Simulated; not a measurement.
# CH₆NNbO₃: one molecule under many settings

Aim: run CH₆NNbO₃ under a spread of inputs, and see what each costs and gives.

Computed with an electronic-structure code, Gaussian basis. Level: the settings change from run to run.

### Step 1. The molecule

The geometry comes from an earlier relaxation with PBE0-D4 in a triple-zeta def2 set; it is a stationary point, not always the lowest conformer. Nb takes a core potential in def2 sets; no spin-orbit term is included.

SMILES `C[N]=[Nb]([OH])([OH])[OH]`, 12 atoms, charge 0, spin multiplicity 1.

Atoms are counted from 1 here; the program's logs count them from 0.

Bond lengths: C1–N2 1.419 Å, C1–H7 1.096 Å, C1–H8 1.096 Å, C1–H9 1.096 Å, N2–Nb3 1.748 Å, Nb3–O4 1.911 Å, Nb3–O5 1.911 Å, Nb3–O6 1.911 Å, O4–H10 0.957 Å, O5–H11 0.957 Å, O6–H12 0.957 Å. Angles: N2–C1–H7 111.2°, N2–C1–H8 111.2°, N2–C1–H9 111.2°, H7–C1–H8 107.7°, H7–C1–H9 107.7°, H8–C1–H9 107.7°, C1–N2–Nb3 179.9°, N2–Nb3–O4 108.5°, N2–Nb3–O5 108.4°, N2–Nb3–O6 108.4°, O4–Nb3–O5 110.5°, O4–Nb3–O6 110.5°, O5–Nb3–O6 110.5°, Nb3–O4–H10 129.7°, Nb3–O5–H11 129.6°, Nb3–O6–H12 129.7°.

### Step 2. rPW86-PBE/def2-TZVPP

This run has a point charge of 2.00 e beside it, rVV10 dispersion, high accuracy, the search for lower states set to off.

in.yaml

```yaml
crystal:
  periodic: [false, false, false]
  atoms:
    - {symbol: C, position_ang: [-0.328048, -1.929323, 0.596130]}
    - {symbol: N, position_ang: [-0.094531, -0.592185, 0.183793]}
    - {symbol: Nb, position_ang: [0.191088, 1.055693, -0.324060]}
    - {symbol: O, position_ang: [1.949481, 1.164271, -1.064306]}
    - {symbol: O, position_ang: [-1.118022, 1.516809, -1.637507]}
    - {symbol: O, position_ang: [0.036321, 2.193011, 1.203729]}
    - {symbol: H, position_ang: [0.534399, -2.568299, 0.374509]}
    - {symbol: H, position_ang: [-1.198849, -2.354754, 0.084314]}
    - {symbol: H, position_ang: [-0.515368, -1.983793, 1.674638]}
    - {symbol: H, position_ang: [2.611358, 0.481758, -1.170524]}
    - {symbol: H, position_ang: [-1.830403, 0.991102, -1.999966]}
    - {symbol: H, position_ang: [-0.160326, 1.970511, 2.113148]}
basis:
  gaussian: {orbitals: def2-TZVPP, point_charges: [{charge: 2.00, position_ang: [5.380, -0.262, 0.845]}]}
hamiltonian: {xc: {name: rPW86-PBE}, dispersion: rvv10}
accuracy: high
scf: {lower_state_search: off}
```

Started as:

```bash
> dft run in.yaml --threads 4 --pin off --events-out ev --progress --plain --max-ram 11315MiB
```

The log of the run:

```text
Functional definition: rPW86-PBE+rVV10
  name "rPW86-PBE+rVV10"
  cite "Murray, Lee & Langreth, J. Chem. Theory Comput. 5, 2754 (2009) doi:10.1021/ct900365q"
  cite "Perdew, Burke & Ernzerhof, Phys. Rev. Lett. 77, 3865 (1996) doi:10.1103/PhysRevLett.77.3865"
  cite "Vydrov & Van Voorhis, J. Chem. Phys. 133, 244103 (2010) doi:10.1063/1.3521275"
  cite "Sabatini, Gorni & de Gironcoli, Phys. Rev. B 87, 041108(R) (2013) doi:10.1103/PhysRevB.87.041108"
  parent "pbe"
  exchange = rpw86_x
  correlation = pbe_c + rvv10(6.3, 0.0093)
these checks for a lower state are left out or cut short: stability, starts, cluster_reference, orbital_swaps, neighbouring_geometries, increment
5240 factors; integrals over basis functions are off by at most 6.8e-8 eV
mean field evaluation 1: about -10304.4347 eV, gradient 1.5e2 eV
mean field evaluation 2: about -9991.5106 eV, gradient 3.8e2 eV
mean field evaluation 4: about -10329.5411 eV, gradient 7.8e1 eV
mean field evaluation 8: about -10340.9788 eV, gradient 3.0e0 eV
mean field evaluation 16: about -10341.0009 eV, gradient 2.0e-3 eV
mean field -10341.00091460 eV, -380.0247742295 hartree, gradient 8.5e-8 eV, S^2 0.000000; 0 other end points of the search recorded, 0 dependent functions left out
reference -10341.00093657 eV, -380.0247750367 hartree; 28, 28 occupied and 267, 267 virtual orbitals, 5240 factors
Total energy: -10341.00093657 eV, -380.0247750367 hartree
Checks for a lower state left out: stability, starts, cluster_reference, orbital_swaps, neighbouring_geometries, increment
```

Wall time 17 s (4 threads of Intel Xeon 6975P-C, shared host); peak memory 2 GiB.

### Step 3. PBE0-DH/x2c-TZVPPall

Set apart from the defaults: unrestricted orbitals.

in.yaml, as its differences from that of step 2:

```diff
@@ -16,5 +16,5 @@
 basis:
-  gaussian: {orbitals: def2-TZVPP, point_charges: [{charge: 2.00, position_ang: [5.380, -0.262, 0.845]}]}
-hamiltonian: {xc: {name: rPW86-PBE}, dispersion: rvv10}
-accuracy: high
-scf: {lower_state_search: off}
+  gaussian: {orbitals: x2c-TZVPPall}
+magnetization: {spin_polarized: true, initial_magnetization: 0}
+hamiltonian: {xc: {name: PBE0-DH}}
+output: {forces: true}
```

Same command.

The log of the run (excerpt; [...] marks lines left out):

```text
Functional definition: PBE0-DH
  name "PBE0-DH"
  cite "Brémond & Adamo, J. Chem. Phys. 135, 024106 (2011) doi:10.1063/1.3604569"
  cite "Perdew, Burke & Ernzerhof, Phys. Rev. Lett. 77, 3865 (1996) doi:10.1103/PhysRevLett.77.3865"
[...]
2033 factors; integrals over basis functions are off by at most 9.9e-4 eV
[...]
mean field -112686.82664717 eV, -4141.1644974089 hartree, gradient 8.0e-6 eV, S^2 0.000000; 0 other end points of the search recorded, 0 dependent functions left out
19 core orbitals not correlated: weight in the atoms' cores, before any rotation towards them, 1.000 or more for the frozen orbitals, at most 0.000 for the correlated occupied ones
reference -112686.82668577 eV, -4141.1644988275 hartree; 23, 23 occupied and 276, 276 virtual orbitals, 2033 factors
second order -53.83462515 eV of doubles, -0.00000000 eV of singles
[...]
Atom 2 at     0.191088     1.055693    -0.324060 Å, force    -0.032545    -0.184928     0.057047 eV/Å
Atom 3 at     1.949481     1.164271    -1.064306 Å, force     0.072560    -0.202639     0.018820 eV/Å
Atom 4 at    -1.118022     1.516809    -1.637507 Å, force    -0.117522    -0.180272    -0.017434 eV/Å
Atom 5 at     0.036321     2.193011     1.203729 Å, force    -0.045904    -0.138378     0.159274 eV/Å
Atom 6 at     0.534399    -2.568299     0.374509 Å, force    -0.127108     0.117333     0.027489 eV/Å
Atom 7 at    -1.198849    -2.354754     0.084314 Å, force     0.135891     0.083992     0.071547 eV/Å
Atom 8 at    -0.515368    -1.983793     1.674638 Å, force     0.031987     0.027958    -0.169828 eV/Å
Atom 9 at     2.611358     0.481758    -1.170524 Å, force    -0.219039     0.200922     0.041052 eV/Å
Atom 10 at    -1.830403     0.991102    -1.999966 Å, force     0.228323     0.151018     0.124228 eV/Å
Atom 11 at    -0.160326     1.970511     2.113148 Å, force     0.060446     0.052035    -0.289670 eV/Å
Dipole moment:    -0.114227    -0.659658     0.203265 e Å
```

It took 34 s on 4 threads of Intel Xeon 6975P-C, shared host; peak memory 1.9 GiB.

Largest force 0.301 eV/Å, dipole 3.36 D, ⟨S²⟩ 0.000.

### Step 4. wB97X/def2-TZVP

Set apart from the defaults: unrestricted orbitals, the search for lower states set to light.

in.yaml, as its differences from that of step 3:

```diff
@@ -16,5 +16,5 @@
 basis:
-  gaussian: {orbitals: x2c-TZVPPall}
+  gaussian: {orbitals: def2-TZVP}
 magnetization: {spin_polarized: true, initial_magnetization: 0}
-hamiltonian: {xc: {name: PBE0-DH}}
-output: {forces: true}
+hamiltonian: {xc: {name: wB97X}}
+scf: {lower_state_search: light}
```

Launched as before.

The log of the run (excerpt; [...] marks lines left out):

```text
Functional definition: wB97X
  name "wB97X"
  cite "Chai & Head-Gordon, J. Chem. Phys. 128, 084106 (2008) doi:10.1063/1.2834918"
  cite "Becke, J. Chem. Phys. 107, 8554 (1997) doi:10.1063/1.475007"
[...]
  # The coefficients of nought are those of the uniform gas.
[...]
      + exact_x_lr(omega)
[...]
      + integral(e_c_pw_opposite_spin*poly(b97_u_opposite, 1, cos1, cos2, cos3, cos4))
1394 factors; their error is unknown
362 factors; integrals over basis functions are off by at most 1.2e-5 eV
[...]
mean field -10322.92577049 eV, -379.3605249351 hartree, gradient 7.4e-5 eV, S^2 0.000000; 0 other end points of the search recorded, 0 dependent functions left out
reference -10322.92570604 eV, -379.3605225666 hartree; 28, 28 occupied and 203, 203 virtual orbitals, 1394 factors
Total energy: -10322.92570604 eV, -379.3605225666 hartree
```

Run time: 7.5 s. Hardware: 4 threads of Intel Xeon 6975P-C, shared host; peak memory 1.1 GiB.

⟨S²⟩ 0.000.

### Step 5. B2GP-PLYP/STO-3G

This run has a point charge of -1.00 e beside it, relativity set to scalar.

in.yaml, as its differences from that of step 4:

```diff
@@ -16,5 +16,4 @@
 basis:
-  gaussian: {orbitals: def2-TZVP}
-magnetization: {spin_polarized: true, initial_magnetization: 0}
-hamiltonian: {xc: {name: wB97X}}
-scf: {lower_state_search: light}
+  gaussian: {orbitals: STO-3G, point_charges: [{charge: -1.00, position_ang: [5.382, -0.552, 0.727]}]}
+hamiltonian: {xc: {name: B2GP-PLYP}, pseudopotentials: {relativity: scalar}}
+output: {forces: true}
```

Same command.

The log of the run (excerpt; [...] marks lines left out):

```text
Functional definition: B2GP-PLYP
  name "B2GP-PLYP"
  cite "Karton, Tarnopolsky, Lamère, Schatz & Martin, J. Phys. Chem. A 112, 12868 (2008) doi:10.1021/jp801805p"
  cite "Becke, Phys. Rev. A 38, 3098 (1988) doi:10.1103/PhysRevA.38.3098"
  cite "Lee, Yang & Parr, Phys. Rev. B 37, 785 (1988) doi:10.1103/PhysRevB.37.785"
[...]
776 factors; integrals over basis functions are off by at most 2.6e-4 eV
[...]
mean field -111066.30202631 eV, -4081.6113160233 hartree, gradient 5.0e-6 eV, S^2 0.000000; 0 other end points of the search recorded, 0 dependent functions left out
19 core orbitals not correlated: weight in the atoms' cores, before any rotation towards them, 0.999 or more for the frozen orbitals, at most 0.000 for the correlated occupied ones
reference -111066.30213954 eV, -4081.6113201846 hartree; 23, 23 occupied and 16, 16 virtual orbitals, 776 factors
[...]
Atom 2 at     0.191088     1.055693    -0.324060 Å, force     0.980225     0.159457    -0.074058 eV/Å
Atom 3 at     1.949481     1.164271    -1.064306 Å, force    -4.353902     2.534247     0.909317 eV/Å
Atom 4 at    -1.118022     1.516809    -1.637507 Å, force     3.395252     1.911788     2.029132 eV/Å
Atom 5 at     0.036321     2.193011     1.203729 Å, force     0.734727     0.280454    -4.491380 eV/Å
Atom 6 at     0.534399    -2.568299     0.374509 Å, force     0.336373    -0.334656    -0.036625 eV/Å
Atom 7 at    -1.198849    -2.354754     0.084314 Å, force    -0.388583    -0.273900    -0.180107 eV/Å
Atom 8 at    -0.515368    -1.983793     1.674638 Å, force    -0.079754    -0.125636     0.456510 eV/Å
Atom 9 at     2.611358     0.481758    -1.170524 Å, force     2.005433    -2.288742     0.033187 eV/Å
Atom 10 at    -1.830403     0.991102    -1.999966 Å, force    -2.061136    -1.930144    -0.876346 eV/Å
Atom 11 at    -0.160326     1.970511     2.113148 Å, force    -0.561208    -1.081244     2.693752 eV/Å
Dipole moment:     0.129174    -0.418474     0.107045 e Å
```

Run time: 1.8 s. Hardware: 4 threads of Intel Xeon 6975P-C, shared host.

Largest force 5.119 eV/Å, dipole 2.17 D.

### Step 6. revPBE0/def2-TZVPP

Set apart from the defaults: charge +1, multiplicity 2, D3(BJ) with three-body dispersion, the search for lower states set to off.

in.yaml, as its differences from that of step 5:

```diff
@@ -16,4 +16,6 @@
 basis:
-  gaussian: {orbitals: STO-3G, point_charges: [{charge: -1.00, position_ang: [5.382, -0.552, 0.727]}]}
-hamiltonian: {xc: {name: B2GP-PLYP}, pseudopotentials: {relativity: scalar}}
-output: {forces: true}
+  gaussian: {orbitals: def2-TZVPP}
+total_charge: 1
+magnetization: {spin_polarized: true, initial_magnetization: 1}
+hamiltonian: {xc: {name: revPBE0}, dispersion: d3bjatm}
+scf: {lower_state_search: off}
```

The command is unchanged.

The log of the run (excerpt; [...] marks lines left out):

```text
Functional definition: revPBE0
  name "revPBE0"
  cite "Zhang & Yang, Phys. Rev. Lett. 80, 890 (1998) doi:10.1103/PhysRevLett.80.890"
  cite "Adamo & Barone, J. Chem. Phys. 110, 6158 (1999) doi:10.1063/1.478522"
  cite "Perdew, Burke & Ernzerhof, Phys. Rev. Lett. 77, 3865 (1996) doi:10.1103/PhysRevLett.77.3865"
[...]
1519 factors; their error is unknown
[...]
mean field -10312.37484430 eV, -378.9727855494 hartree, gradient 4.0e-6 eV, S^2 0.755892; 0 other end points of the search recorded, 0 dependent functions left out
reference -10312.37490097 eV, -378.9727876317 hartree; 28, 27 occupied and 267, 268 virtual orbitals, 1519 factors
Total energy: -10312.89240825 eV, -378.9918056738 hartree
Checks for a lower state left out: stability, starts, cluster_reference, orbital_swaps, neighbouring_geometries, increment
```

Wall time 29 s (4 threads of Intel Xeon 6975P-C, shared host); peak memory 1.5 GiB.

⟨S²⟩ 0.756.

### Step 7. CCSD/def2-mTZVPP

This run has a point charge of 2.00 e beside it, correlated electrons set to outside_noble_gas, 4 DIIS vectors, high accuracy.

in.yaml, as its differences from that of step 6:

```diff
@@ -16,6 +16,5 @@
 basis:
-  gaussian: {orbitals: def2-TZVPP}
-total_charge: 1
-magnetization: {spin_polarized: true, initial_magnetization: 1}
-hamiltonian: {xc: {name: revPBE0}, dispersion: d3bjatm}
-scf: {lower_state_search: off}
+  gaussian: {orbitals: def2-mTZVPP, point_charges: [{charge: 2.00, position_ang: [7.087, 0.314, 0.810]}]}
+hamiltonian: {xc: {name: HF}}
+correlation: {method: ccsd, electrons: outside_noble_gas, diis_vectors: 4}
+accuracy: high
```

Same command.

The log of the run (excerpt; [...] marks lines left out):

```text
Functional definition: HF
  name "HF"
  cite "Fock, Z. Phys. 61, 126 (1930) doi:10.1007/BF01340294"
  parent pbe
[...]
3690 factors; integrals over basis functions are off by at most 1.6e-8 eV
[...]
mean field -10259.56146551 eV, -377.0319296769 hartree, gradient 2.8e-8 eV, S^2 0.000000; 0 other end points of the search recorded, 0 dependent functions left out
9 core orbitals not correlated: weight in the atoms' cores, before any rotation towards them, 0.980 or more for the frozen orbitals, at most 0.013 for the correlated occupied ones
reference -10259.56146551 eV, -377.0319296769 hartree; 19, 19 occupied and 150, 150 virtual orbitals, 3690 factors
second order -31.65366568 eV of doubles, -0.00000000 eV of singles
cycle   1  -29.82208112 eV  change     1.8e0 eV  update   2.2e-1
[...]
cycle  24  -31.28300375 eV  change    2.7e-9 eV  update   2.4e-9
Total energy: -10290.84446926 eV, -378.1815588604 hartree
```

Wall time 39 s (4 threads of Intel Xeon 6975P-C, shared host); peak memory 4.5 GiB.

T1 0.020.

### Step 8. All runs side by side

```
               level  charge  multiplicity               geometry  functions  energy (eV)   time
rPW86-PBE/def2-TZVPP       0             1  relaxed, point charge        295   -10341.001   17 s
PBE0-DH/x2c-TZVPPall       0             1                relaxed        318  -112693.556   34 s
     wB97X/def2-TZVP       0             1                relaxed        231   -10322.926  7.5 s
    B2GP-PLYP/STO-3G       0             1  relaxed, point charge         58  -111071.642  1.8 s
  revPBE0/def2-TZVPP       1             2                relaxed        295   -10312.892   29 s
    CCSD/def2-mTZVPP       0             1  relaxed, point charge        178   -10290.844   39 s
```

### Step 9. What came out

```
                                         quantity                    value
                                             runs                        6
                                         quickest  B2GP-PLYP/STO-3G, 1.8 s
                                          slowest   CCSD/def2-mTZVPP, 39 s
spread of total energies, same state and geometry              102370.6 eV
```

What this shows: CCSD/def2-mTZVPP took 22 times as long as B2GP-PLYP/STO-3G. The jobs differ in tasks and options as well as level. The totals spread over 102371 eV; they can't be compared across methods or bases. Some of these runs are scalar-relativistic and others not, which shifts the totals of all-electron atoms past neon by several eV an atom and more; core potentials, where a basis has them, take the core out of the total altogether. At the PBE0-D4/def2-TZVP geometry and in the same state, the sound runs without point charges leave forces up to 0.30 eV/Å (PBE0-DH/x2c-TZVPPall).
